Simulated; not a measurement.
**CuPd: stress in a strained cell**

CuPd is deformed so: zz strain of -1 %. What stress and forces result, by LAPW, PAW and all-electron datasets made for the crystal?

Method: DFT PBEsol, scalar-relativistic.

### 1 The starting structure

The structure is cubic, space group Pm-3m (No. 221). The conventional cell has a = 2.988 Å, b = 2.988 Å, c = 2.988 Å, α = 90.00°, β = 90.00°, γ = 90.00°. Cu (site symmetry m-3m) has 8 Pd at 2.59 Å as nearest neighbours. Pd (site symmetry m-3m) is surrounded by 8 Cu at 2.59 Å.

Coordinates:

```
Cu Pd
1.0
     2.98800    0.00000    0.00000
     0.00000    2.98800    0.00000
     0.00000    0.00000    2.98800
Cu Pd
1 1
Direct
  0.00000 0.00000 0.00000
  0.50000 0.50000 0.50000
```

Atoms are numbered in the order of the input: Cu1, Pd2.

### 2 After the deformation

Space group Pm-3m before, P4/mmm after.

### 3 Full-potential LAPW

The input, input.yaml:

```yaml
crystal:
  lattice:
    - [2.988, 0.0, 0.0]
    - [0.0, 2.988, 0.0]
    - [0.0, 0.0, 2.95812]
  atoms:
    - { symbol: Cu, position: [0.0, 0.0, 0.0] }
    - { symbol: Pd, position: [0.5, 0.5, 0.5] }
kpoints:
  mp_grid: { grid: [14, 14, 14] }
  band_path:
    path:
      - [0.0, 0.0, 0.0]
      - [0.0, 0.5, 0.0]
      - [0.5, 0.5, 0.0]
      - [0.0, 0.0, 0.0]
      - [0.0, 0.0, 0.5]
      - [0.0, 0.5, 0.5]
      - [0.5, 0.5, 0.5]
      - [0.0, 0.0, 0.5]
      - [0.0, 0.5, 0.0]
    npoints: 5
scf:
  occupations: { method: fermi_dirac, width: 0.05 }
hamiltonian:
  xc: pbesol
  pseudopotentials: { kind: all_electron, lapw: { basis_error: 0.00025 } }
output:
  forces: true
  stress: true
  eigenvalues: true
```

The run is started by

```sh
> dft run input.yaml --threads 1 --pin off --max-ram 3072MiB --backend cpu --events-out ev --progress --plain --runs-dir out
```

Standard output (excerpt; [...] marks lines left out):

```text
LAPW: plane waves up to 9.493 Å⁻¹, error target 2.5e-4 eV per atom; small_component_spin mean_spin; Cu in spheres of 1.274 Å, 19 of its electrons in bands, Dirac shells []; Pd in spheres of 1.305 Å, 28 of its electrons in bands, Dirac shells []
[...]
Pseudopotentials: kind: all_electron
Pseudopotential: Cu, LAPW, valence charge 19, Koelling and Harmon's equation, gaussian nucleus
Pseudopotential: Pd, LAPW, valence charge 28, Koelling and Harmon's equation, gaussian nucleus
Functional definition: PBEsol
[...]
Crystal: 2 atoms, lattice volume = 26.411 Å³
Basis set: ecut = 343.3426115061323 eV, 389 PW (Γ), exchange–correlation at level 2
Bands: 29, of which v1, the nominal top of the filled ones, is band 24 counted from 1 (23 counted from 0)
Symmetry: 16 space group operations
Space group: P4/mmm (ITA 123), of the structure as read, at distance tolerance 3.0e-5 Å
k-points: 288 of 2744
[...]
SCF iter   1: F=—  HF=-182240.684461 eV  |F-HF|=—  |Δ(HF+E_count)|=         —  Δρ=7.52e-2  dr2=1.49e0  ethr=3.17e-3  ⟨swp⟩=2.0  Hψ=54850  notcnv=0
[...]
the basis was enlarged: its passes take 211.6 KiB over the memory plan, 1 of 1 planned eigensolver slots
[...]
SCF iter  11: F=-182238.611620 eV  HF=-182238.611620 eV  |F-HF|=9.84e-9  |Δ(HF+E_count)|=   9.19e-8  Δρ=6.55e-6  dr2=9.99e-9  ethr=7.24e-10  ⟨swp⟩=2.0  Hψ=23720  notcnv=0
[...]
NSCF: frozen V_eff on 41 k-points
SCF converged after 11 iterations
Free energy (F): -182238.611620 eV
[...]
E sigma→0 (E₀):  -182238.605066 eV
Entropy (-TS):   -0.013108 eV (-6.554 meV/atom)
Fermi energy:    18.902538 eV
[...]
--- Forces (eV/Å), atoms counted from 1 ---
  atom   1  Cu    -0.00000000     0.00000000     0.00000000
  atom   2  Pd    -0.00000000    -0.00000000     0.00000000
[...]
--- Stress (GPa, compression-positive) ---
       -3.056700       0.000000       0.000000
        0.000000      -3.056700       0.000000
        0.000000       0.000000      -2.714201
  P = ⅓ Tr σ = -2.9425 GPa (-29.425 kbar)
--- Band table (eV; the first three rows and the last of 288) ---
[...]
```

It took 72 s on 1 thread of Intel Xeon 6975P-C (Granite Rapids), shared host; peak memory 1.2 GiB.

Result: pressure -2.94 GPa; no gap.

### 4 PAW with frozen cores

The input, input.yaml:

```yaml
crystal:
  lattice:
    - [2.988, 0.0, 0.0]
    - [0.0, 2.988, 0.0]
    - [0.0, 0.0, 2.95812]
  atoms:
    - { symbol: Cu, position: [0.0, 0.0, 0.0] }
    - { symbol: Pd, position: [0.5, 0.5, 0.5] }
kpoints:
  mp_grid: { grid: [14, 14, 14] }
scf:
  occupations: { method: fermi_dirac, width: 0.05 }
hamiltonian:
  xc: pbesol
  pseudopotentials: { kind: paw }
output:
  forces: true
  stress: true
  eigenvalues: true
  efg: { contact_densities: true }
  write_density: true
  write_potential: true
  elf: true
  volumetric_format: npy
```

The run is started by

```sh
> dft run input.yaml --threads 1 --pin off --max-ram 3072MiB --backend cpu --events-out ev --progress --plain --runs-dir out
```

Standard output (excerpt; [...] marks lines left out):

```text
Pd: output.efg is read without spin–orbit coupling, which moves field gradients at and beside such atoms by some per cent and up to a factor of two; PAW files take it under magnetization.noncollinear and magnetization.spin_orbit
[...]
Pseudopotentials: kind: paw
Pseudopotential: Cu, paw, valence charge 19, recommended cutoff 420 eV (normal)
Pseudopotential: Pd, paw, valence charge 18, recommended cutoff 420 eV (normal)
[... 1 set-up line as earlier in the session ...]
[...]
Crystal: 2 atoms, lattice volume = 26.411 Å³
Basis set: ecut = 420 eV, 485 PW (Γ), exchange–correlation on 40×40×40 points (8 copies of the dense FFT grid, shifted against one another)
Bands: 23, of which v1, the nominal top of the filled ones, is band 19 counted from 1 (18 counted from 0)
[... 2 set-up lines as earlier in the session ...]
k-points: 288 of 2744
[...]
Free energy (F): -13495.639642 eV
[...]
E sigma→0 (E₀):  -13495.633100 eV
Entropy (-TS):   -0.013083 eV (-6.542 meV/atom)
Fermi energy:    18.031208 eV
[...]
--- Forces (eV/Å), atoms counted from 1 ---
  atom   1  Cu    -0.00000000     0.00000000     0.00000000
  atom   2  Pd     0.00000000    -0.00000000     0.00000000
[...]
--- Stress (GPa, compression-positive) ---
       -3.026599       0.000000       0.000000
        0.000000      -3.026599       0.000000
        0.000000       0.000000      -2.685846
  P = ⅓ Tr σ = -2.9130 GPa (-29.130 kbar)
--- PAW observables at the nuclei: V_zz in 10²¹ V/m², potentials from the cell's mean, atoms counted from 1 ---
  atom   1  Cu V_zz =    +0.031989   η = 0.0000   by run symmetry: allowed
            electrostatic potential = -3764.720670 V   contact ρ = 147255.228516 e/Å³
  atom   2  Pd V_zz =    -0.221212   η = 0.0000   by run symmetry: allowed
            electrostatic potential = -7253.350950 V   contact ρ = 864342.958623 e/Å³
--- Band table (eV; the first three rows and the last of 288) ---
[... band rows left out ...]
[...]
```

Wall time 6.5 s (1 thread of Intel Xeon 6975P-C (Granite Rapids), shared host); peak memory 0.5 GiB.

This run gives: pressure -2.91 GPa; no gap; Vzz Cu1 0.03 (η = 0.00), Pd2 -0.22 (η = 0.00) (10²¹ V/m²).

Density in a lattice plane of the grid's cell (edges 2.99 and 2.96 Å, at 0.000 of the third edge), which holds Cu.

Ten even steps from ' ' (0.18 e/Å³) to '@' (70.00 e/Å³):
```
##**==::..                              ..::==**
==--::..                                  ..::--
......                                      ....
                                                
                                                
                                                
                                                
                                                
                                                
                                                
                                                
                                                
                                                
                                                
                                                
                                                
......                                      ....
==--::..                                  ..::--
##**==::..                              ..::==**
@@##++::..                              ..::++##
```
Columns run along the first of these edges and rows up along the second, over one cell in 24 and 20 even steps from the bottom left corner. Atoms in the plane (fractional): Cu at (0.00, 0.00).

ELF in the same plane.

Ten even steps from ' ' (0.15) to '@' (0.93):
```
@@%%##==::..                          ..::==##%%
##**==--..                              ..--==**
==--::....                              ....::--
......                                      ....
                                                
                                                
                                                
                                                
                                                
                                                
                                                
                                                
                                                
                                                
                                                
......                                      ....
==--::....                              ....::--
##**==--..                              ..--==**
@@%%##==::..                          ..::==##%%
@@@@%%++--..                          ..--++%%@@
```
Columns run along the first of these edges and rows up along the second, over one cell in 24 and 20 even steps from the bottom left corner. Atoms in the plane (fractional): Cu at (0.00, 0.00).

Both are smooth fields of the valence electrons: close to the nuclei they are not physical.

### 5 All-electron PAW on datasets made for the crystal

input.yaml, as its differences from that of step 4:

```diff
@@ -14,3 +14,3 @@
   xc: pbesol
-  pseudopotentials: { kind: paw }
+  pseudopotentials: { kind: all_electron, datasets: crystal }
 output:
@@ -20,5 +20 @@
   efg: { contact_densities: true }
-  write_density: true
-  write_potential: true
-  elf: true
-  volumetric_format: npy
```

The run is started by

```sh
> dft run input.yaml --threads 1 --pin off --max-ram 3072MiB --backend cpu --events-out ev --progress --plain --runs-dir out
```

Standard output (excerpt; [...] marks lines left out):

```text
[...]
Pd: output.efg is read without spin–orbit coupling, which moves field gradients at and beside such atoms by some per cent and up to a factor of two; PAW files take it under magnetization.noncollinear and magnetization.spin_orbit
[...]
[... 1 set-up line as earlier in the session ...]
Pseudopotential: Cu, paw, valence charge 19, recommended cutoff 300 eV (normal), Koelling and Harmon's equation, gaussian nucleus
Pseudopotential: Pd, paw, valence charge 18, recommended cutoff 300 eV (normal), Koelling and Harmon's equation, gaussian nucleus
[... 1 set-up line as earlier in the session ...]
[...]
Crystal: 2 atoms, lattice volume = 26.411 Å³
Basis set: ecut = 300 eV, 305 PW (Γ), exchange–correlation on 36×36×36 points (8 copies of the dense FFT grid, shifted against one another)
Bands: 15, of which v1, the nominal top of the filled ones, is band 11 counted from 1 (10 counted from 0)
[...]
  atom   1  Cu     0.00000000     0.00000000     0.00000000
  atom   2  Pd     0.00000000     0.00000000     0.00000000
[...]
--- Stress (GPa, compression-positive) ---
       -3.055061       0.000000       0.000000
        0.000000      -3.055061       0.000000
        0.000000       0.000000      -2.712741
  P = ⅓ Tr σ = -2.9410 GPa (-29.410 kbar)
  It holds what live shells' own plane waves past their cutoff add
--- PAW observables at the nuclei: V_zz in 10²¹ V/m², potentials from the cell's mean, atoms counted from 1 ---
  atom   1  Cu V_zz =    +0.026922   η = 0.0000   by run symmetry: allowed
            electrostatic potential = -3763.229820 V   contact ρ = 147325.616572 e/Å³
  atom   2  Pd V_zz =    -0.227931   η = 0.0000   by run symmetry: allowed
            electrostatic potential = -7251.524907 V   contact ρ = 864344.693012 e/Å³
--- Band table (eV; the first three rows and the last of 288) ---
  k-point 0: bands = ["10.9947", "14.3090", "14.3154", "16.4131", "16.4662", "16.4662", "17.7767", "17.8325", "18.7875", "18.7875", "18.7961", "27.7118", "27.7118"]
[...]
```

Wall time 24 s (1 thread of Intel Xeon 6975P-C (Granite Rapids), shared host); peak memory 0.86 GiB.

This run gives: pressure -2.94 GPa; no gap; Vzz Cu1 0.03 (η = 0.00), Pd2 -0.23 (η = 0.00) (10²¹ V/m²).

### 6 Stress and forces compared

Stress (GPa, compression positive):

```csv
method,xx,yy,zz,yz,xz,xy
LAPW,-3.06,-3.06,-2.71,0.00,0.00,0.00
PAW,-3.03,-3.03,-2.69,0.00,0.00,0.00
crystal datasets,-3.06,-3.06,-2.71,0.00,0.00,0.00
```

```
          method  pressure (GPa)  Vzz Cu1 (10²¹ V/m²)  Vzz Pd2 (10²¹ V/m²)  SCF cycles, all passes
            LAPW           -2.94                    –                    –                      11
             PAW           -2.91                 0.03                -0.22                       6
crystal datasets           -2.94                 0.03                -0.23                      10
```

### 7 Outcome

| quantity | value |
| --- | --- |
| pressure | LAPW -2.94, PAW -2.91, crystal datasets -2.94 GPa |
| largest shear or deviatoric stress (LAPW) | 0.23 GPa |

The largest part of the stress beyond the pressure is 0.23 GPa in size, in the zz component; the atoms are carried along and not relaxed. No run of the undeformed cell stands beside it, so the pressure holds what the given cell had before the change. PAW: stress within 0.03 GPa of LAPW. Crystal datasets: stress within 0.01 GPa of LAPW.
